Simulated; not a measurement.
# Ir3Rh: densities and their differences

For Ir3Rh at its listed geometry, this session asks how the density differs from that of free atoms, which states sit where, how the density follows a moved atom, how the functional moves the density and how expansion changes the bonding charge.

Method: DFT PBEsol, scalar-relativistic, plane waves, PAW.

### Step 1. The system as given

Symmetry: Pm-3m, No. 221, cubic system. Conventional cell: a = 3.840 Å, b = 3.840 Å, c = 3.840 Å, α = 90.00°, β = 90.00°, γ = 90.00°. Ir (site symmetry 4/mmm) is surrounded by 8 Ir at 2.72 Å and 4 Rh at 2.72 Å. Rh (site symmetry m-3m) is surrounded by 12 Ir at 2.72 Å.

Structure file:

```cif
data_structure
_symmetry_space_group_name_H-M 'Pm-3m'
_symmetry_Int_Tables_number 221
_cell_length_a 3.8403
_cell_length_b 3.8403
_cell_length_c 3.8403
_cell_angle_alpha 90.000
_cell_angle_beta 90.000
_cell_angle_gamma 90.000
_cell_volume 56.64
loop_
_atom_site_label
_atom_site_type_symbol
_atom_site_symmetry_multiplicity
_atom_site_Wyckoff_symbol
_atom_site_fract_x
_atom_site_fract_y
_atom_site_fract_z
_atom_site_occupancy
Ir1 Ir 3 c 0.50000 0.00000 0.50000 1
Rh1 Rh 1 a 0.00000 0.00000 0.00000 1
```

The structure comes from the Materials Project (structure only).

### Step 2. Self-consistent density

input.yaml

```yaml
crystal:
  lattice:
    - [3.84033585, 0.0, 0.0]
    - [0.0, 3.84033585, 0.0]
    - [0.0, 0.0, 3.84033585]
  atoms:
    - { symbol: Ir, position: [0.5, 0.0, 0.5] }
    - { symbol: Ir, position: [0.0, 0.5, 0.5] }
    - { symbol: Ir, position: [0.5, 0.5, 0.0] }
    - { symbol: Rh, position: [0.0, 0.0, 0.0] }
basis:
  ecutwfc: 500
  fft_grid_basis: typed
kpoints:
  mp_grid: { grid: [10, 10, 10] }
hamiltonian:
  xc: pbesol
  pseudopotentials: { kind: paw }
scf:
  occupations: { method: gaussian, width: 0.05 }
output:
  forces: true
  stress: true
  eigenvalues: true
  bader: true
  write_density: true
  volumetric_format: npy
  elf: true
```

Started as:

```sh
$ dft run input.yaml --threads 1 --pin off --max-ram 2560MiB --backend cpu --events-out ev --progress --plain --runs-dir out
```

The program printed, cut to the lines that bear on the results:

```text
Warning: RAYON_NUM_THREADS=1 ignored (pool sized by the plan → 1); use --threads N
[...]
Pseudopotentials: kind: paw
Pseudopotential: Ir, paw, valence charge 17, recommended cutoff 420 eV (normal), Ir.paw
Pseudopotential: Rh, paw, valence charge 17, recommended cutoff 420 eV (normal), Rh.paw
Functional definition: PBEsol
[...]
Crystal: 4 atoms, lattice volume = 56.638 Å³
Basis set: ecut = 500 eV, 1419 PW (Γ), exchange–correlation on 60×60×60 points (8 copies of the dense FFT grid, shifted against one another)
Bands: 41, of which v1, the nominal top of the filled ones, is band 34 counted from 1 (33 counted from 0)
Symmetry: 48 space group operations
Space group: Pm-3m (ITA 221), of the structure as read, at distance tolerance 3.8e-5 Å
k-points: 56 of 1000
[...]
SCF iter   1: F=—  HF=-41735.892618 eV  |F-HF|=—  |Δ(HF+E_count)|=         —  Δρ=9.23e-3  dr2=4.75e-2  ethr=1.77e-3  ⟨swp⟩=5.9  Hψ=7695  notcnv=0  defer=4
[...]
SCF iter   6: F=-41735.888293 eV  HF=-41735.888293 eV  |F-HF|=1.94e-8  |Δ(HF+E_count)|=   8.18e-8  Δρ=6.53e-6  dr2=3.13e-8  ethr=1.47e-10  ⟨swp⟩=7.5  Hψ=8227  notcnv=0
[...]
SCF converged after 6 iterations
Free energy (F): -41735.888293 eV
[...]
E sigma→0 (E₀):  -41735.886218 eV
Entropy (-TS):   -0.004150 eV (-1.038 meV/atom)
Fermi energy:    24.511249 eV
[...]
--- Forces (eV/Å), atoms counted from 1 ---
  atom   1  Ir     0.00000000    -0.00000000    -0.00000000
  atom   2  Ir     0.00000000     0.00000000     0.00000000
  atom   3  Ir     0.00000000    -0.00000000     0.00000000
  atom   4  Rh    -0.00000000     0.00000000     0.00000000
[...]
--- Stress (GPa, compression-positive) ---
       -6.479059       0.000000      -0.000000
       -0.000000      -6.479059       0.000000
       -0.000000       0.000000      -6.479059
  P = ⅓ Tr σ = -6.4791 GPa (-64.791 kbar)
--- Band table (eV; the first three rows and the last of 56) ---
[...]
--- Bader charges: 4 sites ---
  site symbol  charge [e]  shift [e]
     0     Ir     -0.0446     0.0002
     1     Ir     -0.0446     0.0002
     2     Ir     -0.0446     0.0002
     3     Rh      0.1338     0.0005
  estimated error of the sums over rays = 4.2e-4 e
```

Wall time 46 s (1 thread of Arm Neoverse N1, shared host); peak memory 0.41 GiB.

### Step 3. Density, ELF and deformation density

Density in a lattice plane of the grid's cell (edges 3.84 and 3.84 Å, at 0.000 of the third edge), which holds Ir and Rh.

Ten even steps from '0' (0.17 e/Å³) to '9' (15.11 e/Å³):
```
886421000000000000012468
654310000000000000001345
332100000000000000000123
111000000000000000000011
000000000000000000000000
000000000011111000000000
000000000123332100000000
000000001244544210000000
000000012455555421000000
000000012455555421000000
000000012455555421000000
000000001244544210000000
000000000123332100000000
000000000011111000000000
000000000000000000000000
111000000000000000000011
332100000000000000000123
654310000000000000001345
886421000000000000012468
997521000000000000012579
```
Columns run along the first of these edges and rows up along the second, over one cell in 24 and 20 even steps from the bottom left corner. Atoms in the plane (fractional): Ir at (0.50, 0.50), Rh at (0.00, 0.00).

ELF in the same plane.

Ten even steps from '0' (0.16) to '9' (0.77):
```
999974210000000001247999
998753111100000111135789
887532111111111111123578
654311122111111122111345
221112222223332222221112
000112222356665322221100
000112224678887642221100
000111246788788764211100
000111357875457875311100
000112368873137886321100
000111357875457875311100
000111246788788764211100
000112224678887642221100
000112222356665322221100
221112222223332222221112
654311122111111122111345
887532111111111111123578
998753111100000111135789
999974210000000001247999
999985210000000001258999
```
Columns run along the first of these edges and rows up along the second, over one cell in 24 and 20 even steps from the bottom left corner. Atoms in the plane (fractional): Ir at (0.50, 0.50), Rh at (0.00, 0.00).

Both are smooth fields of the valence electrons: close to the nuclei they are not physical.

The reference for the deformation density is the superposition of neutral spherical atoms (taken from a run stopped after its first cycle, not shown).

Deformation density: the crystal less neutral atoms. These are valence pseudo-densities (PAW): inside the atomic spheres they are not the true ones.

Deformation density in a lattice plane of the grid's cell (edges 3.84 and 3.84 Å, at 0.000 of the third edge), which holds Ir and Rh.

Values in 10⁻³ e/Å³, 12 rows by 12 columns:
```
 116.83 -129.98  -87.86   -6.69   17.76   10.31    3.95   10.31   17.76   -6.69  -87.86 -129.98
  62.42  -87.86  -45.62   26.69   31.87   11.29    1.30   11.29   31.87   26.69  -45.62  -87.86
 -10.57   -6.69   26.69   45.49   23.06   -0.67    3.67   -0.67   23.06   45.49   26.69   -6.69
   8.71   17.76   31.87   23.06  -19.39  -16.72   74.44  -16.72  -19.39   23.06   31.87   17.76
   6.50   10.31   11.29   -0.67  -16.72  -13.89   36.72  -13.89  -16.72   -0.67   11.29   10.31
   2.40    3.95    1.30    3.67   74.44   36.72 -177.61   36.72   74.44    3.67    1.30    3.95
   6.50   10.31   11.29   -0.67  -16.72  -13.89   36.72  -13.89  -16.72   -0.67   11.29   10.31
   8.71   17.76   31.87   23.06  -19.39  -16.72   74.44  -16.72  -19.39   23.06   31.87   17.76
 -10.57   -6.69   26.69   45.49   23.06   -0.67    3.67   -0.67   23.06   45.49   26.69   -6.69
  62.42  -87.86  -45.62   26.69   31.87   11.29    1.30   11.29   31.87   26.69  -45.62  -87.86
 116.83 -129.98  -87.86   -6.69   17.76   10.31    3.95   10.31   17.76   -6.69  -87.86 -129.98
-160.16  116.83   62.42  -10.57    8.71    6.50    2.40    6.50    8.71  -10.57   62.42  116.83
```
Columns run along the first of these edges and rows up along the second, over one cell in 12 and 12 even steps from the bottom left corner. Atoms in the plane (fractional): Ir at (0.50, 0.50), Rh at (0.00, 0.00).

> Describe the bonding charge.

Ir–Ir (2.72 Å): Δρ is +0.05 e/Å³ at the midpoint. Ir–Rh (2.72 Å): Δρ is +0.05 e/Å³ at the midpoint. Outside the cores the largest gain is 0.05 e/Å³, 1.4 Å from an Ir nucleus, and the largest loss 0.08 e/Å³, at the edge of the Rh core regions. The rearranged charge, half the integral of |Δρ|, is about 0.22 e an atom. Bader charges: Ir −0.05 and Rh +0.13 e.

### Step 4. Energy-resolved densities and projections

The windows are set from the levels of the base run, in eV from its Fermi level.

Changes to input.yaml since step 2:

```diff
@@ -20,9 +20,26 @@
   occupations: { method: gaussian, width: 0.05 }
+  n_extra_bands: 6
 output:
   forces: true
-  stress: true
+  stress: false
   eigenvalues: true
-  bader: true
-  write_density: true
+  bader: false
+  write_density: false
   volumetric_format: npy
-  elf: true
+  band_densities:
+    - { e_range: [-0.25, 0.25] }
+    - { e_range: [-1.2, 0.0] }
+    - { e_range: [0.0, 1.2] }
+    - { e_range: [-10.4, -6.92] }
+    - { e_range: [-6.92, -3.46] }
+  dos:
+    e_range: [-30, 8]
+    de: 0.02
+    method: { smearing: { sigma: 0.03, scheme: gaussian } }
+    projected: { site_lists: { Ir: [Ir], Rh: [Rh] } }
+checkpoint:
+  read: start.run
+  write: ck
+  compress: false
+  write_wavefunctions: false
+  write_every: 100000
```

Started as:

```sh
$ dft run input.yaml --threads 1 --pin off --max-ram 2560MiB --backend cpu --events-out ev --progress --plain --runs-dir out
```

The program printed, cut to the lines that bear on the results:

```text
Warning: RAYON_NUM_THREADS=1 ignored (pool sized by the plan → 1); use --threads N
scf.n_extra_bands = 6 over 34 filled bands (N_el = 68.0): the run solves 40 bands
[...]
[... 4 set-up lines as earlier in the session ...]
[...]
Crystal: 4 atoms, lattice volume = 56.638 Å³
Basis set: ecut = 500 eV, 1419 PW (Γ), exchange–correlation on 60×60×60 points (8 copies of the dense FFT grid, shifted against one another)
Bands: 40, of which v1, the nominal top of the filled ones, is band 34 counted from 1 (33 counted from 0)
[... 2 set-up lines as earlier in the session ...]
k-points: 56 of 1000
[...]
SCF converged after 2 iterations
Free energy (F): -41735.888293 eV
[...]
E sigma→0 (E₀):  -41735.886218 eV
Entropy (-TS):   -0.004150 eV (-1.038 meV/atom)
Fermi energy:    24.511253 eV
[...]
--- Forces (eV/Å), atoms counted from 1 ---
  atom   1  Ir     0.00000000    -0.00000000    -0.00000000
  atom   2  Ir     0.00000000    -0.00000000    -0.00000000
  atom   3  Ir     0.00000000     0.00000000     0.00000000
  atom   4  Rh    -0.00000000     0.00000000     0.00000000
[...]
--- Band table (eV; the first three rows and the last of 56) ---
[...]
--- Band densities, each state counted as filled ---
  window                                       electrons  max residual (eV)  cut levels
  e_range: [-0.25, 0.25]                        2.126000             3.5e-4           0
  e_range: [-1.2, 0]                            4.736000             2.3e-6           0
  e_range: [0, 1.2]                             5.970000             2.0e-4           0
  e_range: [-10.4, -6.92]                       2.656000             1.9e-6           0
  e_range: [-6.92, -3.46]                      16.792000             2.3e-6           0
```

It took 25 s on 1 thread of Arm Neoverse N1, shared host; peak memory 0.4 GiB.

```tsv
window (eV from the Fermi level)	what it holds	electrons a cell	main Löwdin character
−10.4 to −6.9 eV	the lower third of the occupied valence band	2.66	Ir 6s (45 %), Ir 5d (35 %) and Rh 4d (10 %)
−6.9 to −3.5 eV	the middle third of the occupied valence band	16.79	Ir 5d (70 %) and Rh 4d (20 %)
−1.2 to 0.0 eV	the filled states just under the Fermi level	4.74	Ir 5d (75 %) and Rh 4d (25 %)
−0.25 to +0.25 eV	the states at the Fermi level	2.13	Ir 5d (75 %) and Rh 4d (25 %)
0.0 to +1.2 eV	the empty states just over the Fermi level	5.97	Ir 5d (75 %) and Rh 4d (25 %)
```

Density of the states at the Fermi level, scaled to one electron a cell, in a lattice plane of the grid's cell (edges 3.84 and 3.84 Å, at 0.000 of the third edge), which holds Ir and Rh.

Values in 10⁻³ per Å³, 12 rows by 12 columns:
```
131.15  98.88  52.45  13.48   2.94   1.13   1.04   1.13   2.94  13.48  52.45  98.88
 71.57  52.45  21.94   6.89   3.50   4.31   5.13   4.31   3.50   6.89  21.94  52.45
 18.60  13.48   6.89   5.44  10.66  19.17  23.41  19.17  10.66   5.44   6.89  13.48
  3.48   2.94   3.50  10.66  32.19  59.38  64.37  59.38  32.19  10.66   3.50   2.94
  0.72   1.13   4.31  19.17  59.38  82.07  72.59  82.07  59.38  19.17   4.31   1.13
  0.40   1.04   5.13  23.41  64.37  72.59  78.98  72.59  64.37  23.41   5.13   1.04
  0.72   1.13   4.31  19.17  59.38  82.07  72.59  82.07  59.38  19.17   4.31   1.13
  3.48   2.94   3.50  10.66  32.19  59.38  64.37  59.38  32.19  10.66   3.50   2.94
 18.60  13.48   6.89   5.44  10.66  19.17  23.41  19.17  10.66   5.44   6.89  13.48
 71.57  52.45  21.94   6.89   3.50   4.31   5.13   4.31   3.50   6.89  21.94  52.45
131.15  98.88  52.45  13.48   2.94   1.13   1.04   1.13   2.94  13.48  52.45  98.88
184.57 131.15  71.57  18.60   3.48   0.72   0.40   0.72   3.48  18.60  71.57 131.15
```
Columns run along the first of these edges and rows up along the second, over one cell in 12 and 12 even steps from the bottom left corner. Atoms in the plane (fractional): Ir at (0.50, 0.50), Rh at (0.00, 0.00).

Löwdin projections on the PAW files' atomic orbitals give Ir 5d (75 %) and Rh 4d (25 %). In space (atomic cells sized by Bader volumes) the density divides as Ir about 75 % and Rh about 25 %. 

### Step 5. Moving Ir1 by 0.10 Å

The shift is (0.098, -0.019, -0.003) Å; all periodic copies of the atom move with it.

Changes to input.yaml since step 2:

```diff
@@ -6,3 +6,3 @@
   atoms:
-    - { symbol: Ir, position: [0.5, 0.0, 0.5] }
+    - { symbol: Ir, position: [0.5255639043, -0.0048720855, 0.4991059228] }
     - { symbol: Ir, position: [0.0, 0.5, 0.5] }
@@ -27,2 +27 @@
   volumetric_format: npy
-  elf: true
```

Started as:

```sh
$ dft run input.yaml --threads 1 --pin off --max-ram 2560MiB --backend cpu --events-out ev --progress --plain --runs-dir out
```

The program printed, cut to the lines that bear on the results:

```text
Warning: RAYON_NUM_THREADS=1 ignored (pool sized by the plan → 1); use --threads N
[...]
[... 4 set-up lines as earlier in the session ...]
[...]
Crystal: 4 atoms, lattice volume = 56.638 Å³
Basis set: ecut = 500 eV, 1419 PW (Γ), exchange–correlation on 60×60×60 points (8 copies of the dense FFT grid, shifted against one another)
Bands: 41, of which v1, the nominal top of the filled ones, is band 34 counted from 1 (33 counted from 0)
Symmetry: 1 space group operations
Space group: P1 (ITA 1), of the structure as read, at distance tolerance 3.8e-5 Å
k-points: 504 of 1000 (time reversal used)
[...]
SCF converged after 6 iterations
Free energy (F): -41735.826891 eV
[...]
E sigma→0 (E₀):  -41735.824760 eV
Entropy (-TS):   -0.004263 eV (-1.066 meV/atom)
Fermi energy:    24.523633 eV
[...]
--- Forces (eV/Å), atoms counted from 1 ---
  atom   1  Ir    -1.21388311     0.25256287     0.04387489
  atom   2  Ir     0.58976215    -0.12139821    -0.00243375
  atom   3  Ir     0.06169093    -0.11175048    -0.02047428
  atom   4  Rh     0.56240808    -0.01941199    -0.02096607
[...]
--- Stress (GPa, compression-positive) ---
       -5.165744      -0.296887      -0.045669
       -0.296887      -5.876656       0.010210
       -0.045669       0.010210      -5.853035
  P = ⅓ Tr σ = -5.6318 GPa (-56.318 kbar)
--- Band table (eV; the first three rows and the last of 504) ---
[...]
--- Bader charges: 4 sites ---
  site symbol  charge [e]  shift [e]
     0     Ir     -0.0430     0.0004
     1     Ir     -0.0439     0.0002
     2     Ir     -0.0466     0.0002
     3     Rh      0.1334     0.0007
  estimated error of the sums over rays = 4.9e-4 e
```

It took 4.5 min on 1 thread of Arm Neoverse N1, shared host; peak memory 1.1 GiB.

Change of the density less the rigid motion of the neutral atom's own density.

About 0.09 e is rearranged in the cell. 

The force on it changes by 1.24 eV/Å along the move, against it: a stiffness of about 12 eV/Å² for this sublattice shift.

[end of part 1 of 2]
